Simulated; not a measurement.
# MnS (F-43m): energies of magnetic orders

Which of a few magnetic orders of MnS (F-43m) is lowest at one geometry?

Program: an electronic-structure code. Level of theory: DFT PBE+U (U_eff = 3.9 eV on Mn 3d), scalar-relativistic, plane waves, PAW. These are calculated values, not measurements.

7 further runs of the same task are left out: 1 that didn't finish, 6 set aside as unsound or not needed.

## Step 1: The structure to begin with

The structure is cubic, space group F-43m (No. 216). The conventional cell has a = 5.746 Å, b = 5.746 Å, c = 5.746 Å, α = 90.00°, β = 90.00°, γ = 90.00°. Mn (site symmetry -43m) has 4 S at 2.49 Å as nearest neighbours. S (site symmetry -43m) is surrounded by 4 Mn at 2.49 Å.

Structure file:

```
CELL_PARAMETERS angstrom
0.00000 2.87313 2.87313
2.87313 0.00000 2.87313
2.87313 2.87313 0.00000
ATOMIC_POSITIONS crystal
Mn 0.00000 0.00000 0.00000
S 0.25000 0.25000 0.25000
```

An earlier run at PBE+U (U_eff = 3.9 eV on Mn 3d) left this cell at 23.717 Å³/atom and -0.04 GPa (8×8×8 mesh).

## Step 2: Coarse mesh, to find the state of the open shells

Input file input.yaml:

```yaml
crystal:
  lattice:
    - [0.0, 2.873125845, -2.873125845]
    - [0.0, 2.873125845, 2.873125845]
    - [5.74625169, 0.0, 0.0]
  atoms:
    - { symbol: Mn, position: [0.0, 0.0, 0.0], spin: 5.0 }
    - { symbol: S, position: [0.0, 0.5, 0.25] }
    - { symbol: Mn, position: [0.5, 0.5, 0.5], spin: -5.0 }
    - { symbol: S, position: [0.5, 1.0, 0.75] }
basis:
  ecutwfc: 420
  ecutrho_ratio: 4
kpoints:
  mp_grid: { grid: [4, 4, 3] }
hamiltonian:
  xc: pbe
  hubbard: { sites: [{ species: Mn, l: d, u_eff: 3.9 }] }
scf:
  occupations: { method: gaussian, width: 0.05 }
output:
  forces: true
  stress: true
  eigenvalues: true
  populations: true
  hubbard: { sites: [{ species: Mn, l: d }] }
magnetization:
  spin_polarized: true
```

Launch:

```sh
$ dft run input.yaml --threads 4 --pin off --max-ram 10240MiB --backend cpu --events-out ev --progress --plain --runs-dir out
```

The log of the run:

```text
Warning: RAYON_NUM_THREADS=4 ignored (pool sized by the plan → 4); use --threads N
Mn: projections on atomic orbitals take those of the free atom [Ne] 3s2 3p6 3d5 4s2, of charge +0.00 (hamiltonian.pseudopotentials.projection_atoms); the dataset's partial waves leave at most 9.0e-7 of an orbital's norm unspanned inside its sphere
S: projections on atomic orbitals take those of the free atom [Ne] 3s2 3p4, of charge +0.00 (hamiltonian.pseudopotentials.projection_atoms); the dataset's partial waves leave at most 1.6e-7 of an orbital's norm unspanned inside its sphere
Engine: dft, x86_64-unknown-linux-gnu
Pseudopotentials: kind: paw
Pseudopotential: Mn, paw, valence charge 15, recommended cutoff 420 eV (normal), Mn.paw
Pseudopotential: S, paw, valence charge 6, recommended cutoff 420 eV (normal), S.paw
Functional definition: PBE
  parameter kappa = 0.804
  parameter beta = 0.06672455060314922
  exchange = pbe_x(kappa = kappa, mu = beta*pi^2/3)
  correlation = pbe_c(beta = beta)
Crystal: 4 atoms, lattice volume = 94.869 Å³
Basis set: ecut = 420 eV, 1875 PW (Γ), exchange–correlation on 60×60×80 points (8 copies of the dense FFT grid, shifted against one another)
Bands: 32, of which v1, the nominal top of the filled ones, is band 21 counted from 1 (20 counted from 0)
Symmetry: 8 space group operations
Space group: P-4m2 (ITA 115), of the structure as read, at distance tolerance 4.6e-5 Å
Magnetic group: BNS 115.290 (UNI 950), of the structure as read, at distance tolerance 4.6e-5 Å
k-points: 12 of 48 (time reversal used)
Non-local potential: Mn, projectors of the file, l = 0: 3, l = 1: 2, l = 2: 3, l = 3: 1
Non-local potential: S, projectors of the file, l = 0: 2, l = 1: 2, l = 2: 2
PAW form: soft (Blöchl's): semilocal exchange-correlation on the pseudo side does not see the compensation charge
PAW one-centre angular grid: Mn, 590 points (default); XC on 64 Gauss nodes
PAW one-centre angular grid: S, 110 points (default); XC on 64 Gauss nodes
Initial density: superposition of atomic densities (chi_scale 0.1, normalization cell, long waves kept (reshape's long-wave potential 0.00 eV rms))
Starting moments: Σ|m| = 10 μB on 2 of 4 sites
Starting magnetic order: antiferromagnet; a translation exchanges its spin sublattices: spin-degenerate at every k-point
Initial wavefunctions: pseudopotential atomic-orbital guess
Functional: x = pbe(κ = 0.804, μ = 0.2195149727645171), c = pbe(β = 0.06672455060314922)
SCF iter   1: F=—  HF=-9602.637435 eV  |F-HF|=—  |Δ(HF+E_count)|=         —  Δρ=3.78e-2 (↑3.78e-2 ↓3.78e-2)  dr2=4.13e0  dr2_m=1.35e-1  M=0.000 μB ∫|m|=9.506 μB  β_m=1.00  ethr=3.10e-3  ⟨swp⟩=5.5  Hψ=1567  notcnv=0
preconditioner: auto → Resta (q_TF=auto, 2.382 Å⁻¹)  ε∞=4.9  [insulator: Δε(μ)=2.698 eV  Ē_g=9.791 eV  σ=0.050 eV  W_gap=1.00  n_scr=20 (ndim 8)  ℏωp=19.4 eV  f_vac=0.002  D(μ)=0.00/eV (n_scr^D=0)  ε∞_Penn≈4.9]
spin=Collinear: Resta preconditioning applied to the charge; magnetization (m = ρ↑ − ρ↓) channel mixes plain (no charge-response kernel on spin).
SCF iter   2: F=—  HF=-9602.710375 eV  |F-HF|=—  |Δ(HF+E_count)|=   7.29e-2  Δρ=1.58e-2 (↑1.58e-2 ↓1.58e-2)  dr2=9.47e-1  dr2_m=1.99e-2  M=0.000 μB ∫|m|=9.640 μB  β_m=1.00  ethr=3.10e-3  ⟨swp⟩=2.9  Hψ=776  notcnv=0  defer=56
SCF iter   3: F=—  HF=-9602.561150 eV  |F-HF|=—  |Δ(HF+E_count)|=   1.49e-1  Δρ=6.93e-3 (↑6.93e-3 ↓6.93e-3)  dr2=1.94e-1  dr2_m=5.78e-3  M=0.000 μB ∫|m|=9.709 μB  β_m=1.00  ethr=2.25e-3  ⟨swp⟩=2.2  Hψ=683  notcnv=0  defer=53
SCF iter   4: F=—  HF=-9602.562711 eV  |F-HF|=—  |Δ(HF+E_count)|=   1.56e-3  Δρ=2.49e-3 (↑2.49e-3 ↓2.49e-3)  dr2=1.40e-2  dr2_m=1.09e-3  M=0.000 μB ∫|m|=9.746 μB  β_m=1.00  ethr=4.62e-4  ⟨swp⟩=2.1  Hψ=551  notcnv=0  defer=53
SCF iter   5: F=—  HF=-9602.576327 eV  |F-HF|=—  |Δ(HF+E_count)|=   1.36e-2  Δρ=1.34e-3 (↑1.34e-3 ↓1.34e-3)  dr2=4.74e-3  dr2_m=9.59e-5  M=0.000 μB ∫|m|=9.752 μB  β_m=1.00  ethr=3.32e-5  ⟨swp⟩=2.4  Hψ=620  notcnv=0  defer=53
SCF iter   6: F=—  HF=-9602.580977 eV  |F-HF|=—  |Δ(HF+E_count)|=   4.65e-3  Δρ=5.07e-4 (↑5.07e-4 ↓5.07e-4)  dr2=4.71e-4  dr2_m=1.47e-5  M=0.000 μB ∫|m|=9.752 μB  β_m=1.00  ethr=1.13e-5  ⟨swp⟩=2.0  Hψ=557  notcnv=0  defer=53
SCF iter   7: F=—  HF=-9602.581768 eV  |F-HF|=—  |Δ(HF+E_count)|=   7.92e-4  Δρ=3.24e-4 (↑3.24e-4 ↓3.24e-4)  dr2=1.43e-4  dr2_m=3.71e-5  M=0.000 μB ∫|m|=9.749 μB  β_m=0.30  ethr=1.12e-6  ⟨swp⟩=2.0  Hψ=574  notcnv=0  defer=53
Mixer restart at iter 7: flushing history
spin-set hold released at iteration 7 (site moments contracting): the magnetisation degrees of freedom join the quasi-Newton model from the next iteration; the mixer history was flushed
SCF iter   8: F=—  HF=-9602.581924 eV  |F-HF|=—  |Δ(HF+E_count)|=   1.56e-4  Δρ=3.25e-4 (↑3.25e-4 ↓3.25e-4)  dr2=1.02e-4  dr2_m=5.68e-5  M=0.000 μB ∫|m|=9.746 μB  β_m=0.65  ethr=3.41e-7  ⟨swp⟩=2.0  Hψ=560  notcnv=0  defer=53
SCF iter   9: F=—  HF=-9602.582558 eV  |F-HF|=—  |Δ(HF+E_count)|=   6.34e-4  Δρ=2.21e-4 (↑2.21e-4 ↓2.21e-4)  dr2=1.62e-5  dr2_m=3.71e-5  M=0.000 μB ∫|m|=9.740 μB  β_m=0.81  ethr=2.42e-7  ⟨swp⟩=2.0  Hψ=641  notcnv=0  defer=53
SCF iter  10: F=—  HF=-9602.582583 eV  |F-HF|=—  |Δ(HF+E_count)|=   2.46e-5  Δρ=8.10e-5 (↑8.10e-5 ↓8.10e-5)  dr2=2.13e-5  dr2_m=1.54e-7  M=0.000 μB ∫|m|=9.739 μB  β_m=0.72  ethr=3.86e-8  ⟨swp⟩=2.0  Hψ=636  notcnv=0  defer=53
SCF iter  11: F=—  HF=-9602.582580 eV  |F-HF|=—  |Δ(HF+E_count)|=   3.05e-6  Δρ=2.73e-5 (↑2.73e-5 ↓2.73e-5)  dr2=1.67e-6  dr2_m=2.25e-7  M=0.000 μB ∫|m|=9.739 μB  β_m=0.83  ethr=3.86e-8  ⟨swp⟩=2.0  Hψ=559  notcnv=0  defer=53
SCF iter  12: F=—  HF=-9602.582582 eV  |F-HF|=—  |Δ(HF+E_count)|=   2.23e-6  Δρ=6.78e-6 (↑6.78e-6 ↓6.78e-6)  dr2=2.85e-7  dr2_m=5.76e-10  M=0.000 μB ∫|m|=9.739 μB  β_m=0.92  ethr=3.99e-9  ⟨swp⟩=2.0  Hψ=467  notcnv=0  defer=53
SCF iter  13: F=-9602.582583 eV  HF=-9602.582583 eV  |F-HF|=7.98e-9  |Δ(HF+E_count)|=   7.06e-7  Δρ=1.74e-6 (↑1.74e-6 ↓1.74e-6)  dr2=1.18e-8  dr2_m=2.05e-10  M=0.000 μB ∫|m|=9.739 μB  ethr=2.38e-10  ⟨swp⟩=9.3  Hψ=2016  notcnv=0
SCF 1 converged in 13 iterations: F = -9602.582583 eV  dr2 = 1.18e-8
SCF converged after 13 iterations
Magnetization: 0.0000 μB (21.0000 up, 21.0000 down)
Absolute magnetization: 9.7388 μB (∫|ρ↑−ρ↓|, with the PAW one-centre terms)
Spin contamination: 4.9588 ħ² per cell (⟨S²⟩ above its minimum at these occupations)
Per-site moments (μB) at R_I (Å): [(4.364126998902513, 1.026382487641348), (-1.347959034012082e-16, 1.026382487641348), (-4.364126998902512, 1.026382487641348), (6.77298508903558e-17, 1.026382487641348)]
Free energy (F): -9602.582583 eV
Harris-Foulkes:  -9602.582583 eV  (|F-HF|=7.98e-9)
Internal energy: -9602.582583 eV  (E = F + TS)
E sigma→0 (E₀):  -9602.582583 eV
Fermi energy:    6.445949 eV
--- Per-component energies (eV) ---
  E_band       = -771.529880
  E_kinetic    = 805.366851
  E_local      = -5725.461986  (includes V_loc(G=0)·N_el)
  E_nonlocal   = 560.797159
  E_hartree    = 2343.388762
  E_xc         = -414.243660
  E_vxc        = -455.826937  (∫ρ·V_xc dr)
  E_hubbard    = 1.121012  (on-site DFT+U / exact-exchange correction)
  E_vhub       = -18.227200  (the Hubbard potential's part of the band-sum identity)
  E_paw        = -3813.118674  (= ΣΔE_a)
  E_vpaw       = -624.947052  (= ΣTr[D̂ρ^β])
  E_aug_tail   = -0.000016  (compensation charges beyond the density's cutoff)
  E_ewald      = -3360.432032
  E_smearing   = -0.000000  (= −TS)
  E_closure    = -0.000000  (closes the sum)
  Σ components = -9602.582583   (vs F -9602.582583, Δ=0.00e0)
--- Forces (eV/Å), atoms counted from 1 ---
  atom   1  Mn     0.00000000    -0.00000000    -0.00000000
  atom   2  S     -0.00000000     0.00000000     0.00000000
  atom   3  Mn     0.00000000    -0.00000000    -0.00000000
  atom   4  S      0.00000000     0.00000000     0.00000000
  max |Σ_I F_I| component: 1.26e-17 eV/Å
--- Stress (GPa, compression-positive) ---
       -1.626828       0.000000      -0.000000
        0.000000      -1.250977       0.000000
        0.000000       0.000000      -1.250977
  P = ⅓ Tr σ = -1.3763 GPa (-13.763 kbar)
--- Band table (eV; the first three rows and the last of 24) ---
  k-point 0 ↑: bands = ["-75.8068", "-70.8961", "-44.5469", "-44.5393", "-44.5393", "-39.7241", "-39.7241", "-39.7223", "-6.6775", "-5.9519", "0.6113", "0.6586", "0.6586", "0.8224", "1.2794", "2.3870", "3.5246", "3.5246", "4.8886", "5.1614", "5.1614", "7.7298", "8.7394", "8.9049", "9.3133", "10.0443", "10.0443", "10.8492", "11.6763", "12.7316", "12.7316", "12.7914"]
  k-point 1 ↑: bands = ["-75.8068", "-70.8961", "-44.5469", "-44.5393", "-44.5393", "-39.7241", "-39.7241", "-39.7222", "-6.5078", "-6.1450", "0.5196", "0.6411", "0.6411", "0.8328", "1.2799", "2.6781", "3.6140", "3.6140", "4.3079", "5.0936", "5.0936", "8.7083", "9.0206", "9.3109", "9.4123", "9.8371", "9.8371", "10.3826", "11.5685", "12.2154", "13.5201", "13.5201"]
  k-point 2 ↑: bands = ["-75.8068", "-70.8961", "-44.5468", "-44.5398", "-44.5392", "-39.7249", "-39.7241", "-39.7222", "-6.4913", "-5.9679", "0.5501", "0.6837", "0.8914", "1.0139", "1.1669", "2.2800", "2.9378", "3.7984", "3.9997", "4.6174", "5.0755", "8.6675", "9.0345", "9.3176", "9.4036", "9.7637", "9.9275", "11.0382", "12.2482", "12.5945", "13.1014", "13.2604"]
  k-point 11 ↓: bands = ["-75.8068", "-70.8961", "-44.5466", "-44.5403", "-44.5403", "-39.7257", "-39.7257", "-39.7219", "-5.9524", "-5.9524", "0.6047", "0.9441", "1.0293", "1.2799", "1.2799", "2.2078", "2.5685", "3.3383", "3.4600", "3.4600", "3.5998", "8.5886", "8.5886", "9.1533", "9.2979", "9.3940", "11.2539", "11.2539", "11.8700", "12.6826", "14.4508", "14.4668"]
Occupation matrices written to <dir>
--- Löwdin populations: 4 sites ---
  site symbol       q [e]    m [muB]
     0     Mn     13.8470     4.7369
     1      S      7.0095     0.0000
     2     Mn     13.8470    -4.7369
     3      S      7.0095     0.0000
  spilling = 0.006833 (of n_electrons = 42.000000)
--- Occupation matrices: 2 shells (run DFT+U table (all-electron-ortho-atomic); ε = 3.90e-4) ---
  Mn0 d_3D: site group Td (-43m); on the run's cell D2d (-42m)
  Mn0 d_3D up     Tr n = 4.9713  λ = 0.992 0.993 0.993 0.997 0.997  [yz 1.00 (T2 1.00) T2(1.00)/B2(1.00) | 2× xz 0.50 (T2 1.00) T2(1.00)/E(1.00) | 2× z2 0.50 (E 1.00) E(1.00)/A1(0.50)]
  Mn0 d_3D dn     Tr n = 0.2772  λ = 0.024 0.027 0.074 0.074 0.079  [x2-y2 0.75 (E 1.00) E(1.00)/A1(1.00) | z2 0.75 (E 1.00) E(1.00)/B1(1.00) | 2× xz 0.50 (T2 1.00) T2(1.00)/E(1.00) | yz 1.00 (T2 1.00) T2(1.00)/B2(1.00)]
  Mn2 d_3D: site group Td (-43m); on the run's cell D2d (-42m)
  Mn2 d_3D up     Tr n = 0.2772  λ = 0.024 0.027 0.074 0.074 0.079  [x2-y2 0.75 (E 1.00) E(1.00)/A1(1.00) | z2 0.75 (E 1.00) E(1.00)/B1(1.00) | 2× xz 0.50 (T2 1.00) T2(1.00)/E(1.00) | yz 1.00 (T2 1.00) T2(1.00)/B2(1.00)]
  Mn2 d_3D dn     Tr n = 4.9713  λ = 0.992 0.993 0.993 0.997 0.997  [yz 1.00 (T2 1.00) T2(1.00)/B2(1.00) | 2× xz 0.50 (T2 1.00) T2(1.00)/E(1.00) | 2× z2 0.50 (E 1.00) E(1.00)/A1(0.50)]
  Tr n, λ and their labels are of the run-group-symmetrised matrices; stabiliser: 16 of 32 elements of G0×{1,Θ} (closed), max defect 2.5e-15 at τ = 8.3e-5
```

Wall time 2.1 s (4 threads of Intel Xeon Platinum 8223CL at 3.00GHz (Skylake/Cascade Lake), shared host); peak memory 0.47 GiB.

In short: volume 23.717 Å³/atom, pressure -1.38 GPa, mesh gap 2.57 eV, moments in the atoms' spheres Mn 4.36, -4.36 μB.

## Step 3: Antiferromagnetic, propagation vector (1, 0, 0)

input.yaml, as its differences from that of step 2:

```diff
@@ -14,3 +14,3 @@
 kpoints:
-  mp_grid: { grid: [4, 4, 3] }
+  mp_grid: { grid: [6, 6, 4] }
 hamiltonian:
@@ -20,2 +20,3 @@
   occupations: { method: gaussian, width: 0.05 }
+  lower_state_search: "off"
 output:
@@ -28 +29,7 @@
   spin_polarized: true
+checkpoint:
+  read: start.run
+  write: ck
+  compress: false
+  write_wavefunctions: false
+  write_every: 100000
```

start.run holds the state that an earlier run reached from these same starting moments.

Launch:

```sh
$ dft run input.yaml --threads 4 --pin off --max-ram 10240MiB --backend cpu --events-out ev --progress --plain --runs-dir out
```

The log of the run:

```text
Warning: RAYON_NUM_THREADS=4 ignored (pool sized by the plan → 4); use --threads N
Mn: projections on atomic orbitals take those of the free atom [Ne] 3s2 3p6 3d5 4s2, of charge +0.00 (hamiltonian.pseudopotentials.projection_atoms); the dataset's partial waves leave at most 9.0e-7 of an orbital's norm unspanned inside its sphere
S: projections on atomic orbitals take those of the free atom [Ne] 3s2 3p4, of charge +0.00 (hamiltonian.pseudopotentials.projection_atoms); the dataset's partial waves leave at most 1.6e-7 of an orbital's norm unspanned inside its sphere
[... 9 set-up lines as earlier in the session ...]
Crystal: 4 atoms, lattice volume = 94.869 Å³
Basis set: ecut = 420 eV, 1875 PW (Γ), exchange–correlation on 60×60×80 points (8 copies of the dense FFT grid, shifted against one another)
Bands: 32, of which v1, the nominal top of the filled ones, is band 21 counted from 1 (20 counted from 0)
[... 2 set-up lines as earlier in the session ...]
Magnetic group: BNS 115.290 (UNI 950), of the structure as read, at distance tolerance 4.6e-5 Å
k-points: 30 of 144 (time reversal used)
[... 5 set-up lines as earlier in the session ...]
Initial density: read from a saved state, or passed on in memory by an earlier SCF of this step, an earlier step, the calling program or the single point that the run made first
Stability of the state it starts from, as read at its close in the collinear treatment: not read negative (Ritz values of 1 − χ₀K, real part plus size of imaginary part, from 0.91 to 0.95, by its mixing steps under the symmetry group of the SCF that read it); its run was given moments
Starting moments: Σ|m| = 10 μB on 2 of 4 sites; this step starts from the density that it was given
[... 2 set-up lines as earlier in the session ...]
the translation (0.5, 0.5, 0.5) carries every atom to within crystal.symmetry.tolerance of an atom of its element with the starting moment reversed, but both spin channels are solved: the run starts from a saved state that isn't shown to keep it, or this solve from the single point that its walk made first
iter 1 solved again at ethr=1.55e-7 eV; its pass at ethr=3.10e-3 eV (dr2=6.52e-5 eV) is discarded
SCF iter   1: F=—  HF=-9602.592270 eV  |F-HF|=—  |Δ(HF+E_count)|=         —  Δρ=9.41e-5 (↑9.41e-5 ↓9.41e-5)  dr2=2.66e-5  dr2_m=3.04e-6  M=0.000 μB ∫|m|=9.742 μB  β_m=0.30  ethr=1.55e-7  ⟨swp⟩=3.0  Hψ=12716  notcnv=0
preconditioner: auto → Resta (q_TF=auto, 2.382 Å⁻¹)  ε∞=5.0  [insulator: Δε(μ)=2.568 eV  Ē_g=9.775 eV  σ=0.050 eV  W_gap=1.00  n_scr=20 (ndim 8)  ℏωp=19.4 eV  f_vac=0.059  D(μ)=0.00/eV (n_scr^D=0)  ε∞_Penn≈5.0]
spin=Collinear: Resta preconditioning applied to the charge; magnetization (m = ρ↑ − ρ↓) channel mixes plain (no charge-response kernel on spin).
SCF iter   2: F=—  HF=-9602.592269 eV  |F-HF|=—  |Δ(HF+E_count)|=   5.08e-7  Δρ=6.84e-5 (↑6.84e-5 ↓6.84e-5)  dr2=1.25e-5  dr2_m=1.83e-6  M=0.000 μB ∫|m|=9.742 μB  β_m=0.64  ethr=6.34e-8  ⟨swp⟩=1.0  Hψ=1920  notcnv=0
SCF iter   3: F=—  HF=-9602.592272 eV  |F-HF|=—  |Δ(HF+E_count)|=   2.76e-6  Δρ=1.41e-5 (↑1.41e-5 ↓1.41e-5)  dr2=5.02e-7  dr2_m=8.86e-8  M=0.000 μB ∫|m|=9.743 μB  β_m=0.82  ethr=2.97e-8  ⟨swp⟩=2.0  Hψ=2700  notcnv=0
SCF iter   4: F=-9602.592273 eV  HF=-9602.592273 eV  |F-HF|=2.12e-8  |Δ(HF+E_count)|=   5.37e-7  Δρ=4.08e-6 (↑4.08e-6 ↓4.04e-6)  dr2=6.34e-8  dr2_m=2.55e-9  M=0.000 μB ∫|m|=9.743 μB  ethr=2.38e-10  ⟨swp⟩=5.3  Hψ=7961  notcnv=0
SCF 1 converged in 4 iterations: F = -9602.592273 eV  dr2 = 6.34e-8
SCF converged after 4 iterations
Magnetization: 0.0000 μB (21.0000 up, 21.0000 down)
Absolute magnetization: 9.7426 μB (∫|ρ↑−ρ↓|, with the PAW one-centre terms)
Spin contamination: 4.9594 ħ² per cell (⟨S²⟩ above its minimum at these occupations)
Per-site moments (μB) at R_I (Å): [(4.364773779463778, 1.026382487641348), (-2.1887461839456966e-8, 1.026382487641348), (-4.364773859642124, 1.026382487641348), (-2.1887461479804563e-8, 1.026382487641348)]
Free energy (F): -9602.592273 eV
Harris-Foulkes:  -9602.592273 eV  (|F-HF|=2.12e-8)
Internal energy: -9602.592273 eV  (E = F + TS)
E sigma→0 (E₀):  -9602.592273 eV
Fermi energy:    6.443608 eV
--- Per-component energies (eV) ---
  E_band       = -771.639114
  E_kinetic    = 805.287577
  E_local      = -5725.271325  (includes V_loc(G=0)·N_el)
  E_nonlocal   = 560.789293
  E_hartree    = 2343.243128
  E_xc         = -414.231684
  E_vxc        = -455.811822  (∫ρ·V_xc dr)
  E_hubbard    = 1.119506  (on-site DFT+U / exact-exchange correction)
  E_vhub       = -18.227758  (the Hubbard potential's part of the band-sum identity)
  E_paw        = -3813.096719  (= ΣΔE_a)
  E_vpaw       = -624.910046  (= ΣTr[D̂ρ^β])
  E_aug_tail   = -0.000016  (compensation charges beyond the density's cutoff)
  E_ewald      = -3360.432032
  E_smearing   = -0.000000  (= −TS)
  E_closure    = -0.000000  (closes the sum)
  Σ components = -9602.592273   (vs F -9602.592273, Δ=0.00e0)
--- Forces (eV/Å), atoms counted from 1 ---
  atom   1  Mn     0.00000000    -0.00000000     0.00000000
  atom   2  S      0.00000012    -0.00000000     0.00000000
  atom   3  Mn     0.00000000     0.00000000     0.00000000
  atom   4  S     -0.00000012     0.00000000     0.00000000
  max |Σ_I F_I| component: 3.90e-18 eV/Å
--- Stress (GPa, compression-positive) ---
       -1.605674      -0.000000       0.000000
       -0.000000      -1.291392      -0.000000
        0.000000      -0.000000      -1.291392
  P = ⅓ Tr σ = -1.3962 GPa (-13.962 kbar)
--- Band table (eV; the first three rows and the last of 60) ---
  k-point 0 ↑: bands = ["-75.8093", "-70.8980", "-44.5491", "-44.5417", "-44.5417", "-39.7260", "-39.7260", "-39.7237", "-6.6809", "-5.9556", "0.6093", "0.6567", "0.6567", "0.8203", "1.2771", "2.3850", "3.5212", "3.5212", "4.8862", "5.1591", "5.1591", "7.7275", "8.7374", "8.9039", "9.3127", "10.0433", "10.0433", "10.8471", "11.6744", "12.7307", "12.7307", "12.7895"]
[... 3 lines left out ...]
Occupation matrices written to <dir>
--- Löwdin populations: 4 sites ---
  site symbol       q [e]    m [muB]
     0     Mn     13.8472     4.7378
     1      S      7.0087    -0.0000
     2     Mn     13.8472    -4.7378
     3      S      7.0087    -0.0000
  spilling = 0.006862 (of n_electrons = 42.000000)
--- Occupation matrices: 2 shells (run DFT+U table (all-electron-ortho-atomic); ε = 9.36e-4) ---
  Mn0 d_3D: site group Td (-43m); on the run's cell D2d (-42m)
  Mn0 d_3D up     Tr n = 4.9712  λ = 0.992 0.993 0.993 0.997 0.997  [yz 1.00 (T2 1.00) T2(1.00)/B2(1.00) | 2× xz 0.50 (T2 1.00) T2(1.00)/E(1.00) | 2× z2 0.50 (E 1.00) E(1.00)/A1(0.50)]
  Mn0 d_3D dn     Tr n = 0.2767  λ = 0.024 0.027 0.073 0.073 0.079  [x2-y2 0.75 (E 1.00) E(1.00)/A1(1.00) | z2 0.75 (E 1.00) E(1.00)/B1(1.00) | 2× xz 0.50 (T2 1.00) T2(1.00)/E(1.00) | yz 1.00 (T2 1.00) T2(1.00)/B2(1.00)]
  Mn2 d_3D: site group Td (-43m); on the run's cell D2d (-42m)
  Mn2 d_3D up     Tr n = 0.2767  λ = 0.024 0.027 0.073 0.073 0.079  [x2-y2 0.75 (E 1.00) E(1.00)/A1(1.00) | z2 0.75 (E 1.00) E(1.00)/B1(1.00) | 2× xz 0.50 (T2 1.00) T2(1.00)/E(1.00) | yz 1.00 (T2 1.00) T2(1.00)/B2(1.00)]
  Mn2 d_3D dn     Tr n = 4.9712  λ = 0.992 0.993 0.993 0.997 0.997  [yz 1.00 (T2 1.00) T2(1.00)/B2(1.00) | 2× xz 0.50 (T2 1.00) T2(1.00)/E(1.00) | 2× z2 0.50 (E 1.00) E(1.00)/A1(0.50)]
  Tr n, λ and their labels are of the run-group-symmetrised matrices; stabiliser: 16 of 32 elements of G0×{1,Θ} (closed), max defect 9.5e-8 at τ = 2.0e-4
```

It took 3.4 s on 4 threads of Intel Xeon Platinum 8223CL at 3.00GHz (Skylake/Cascade Lake), shared host; peak memory 0.55 GiB.

Read off: volume 23.717 Å³/atom, pressure -1.40 GPa, gap on the mesh 2.57 eV, moments in the atoms' spheres Mn 4.36, -4.36 μB.

In this order, neighbours among magnetic atoms: 4 of 12 parallel, 6 of 6 parallel (shell by shell, nearest first).

(Continued in part 2 of 3.)
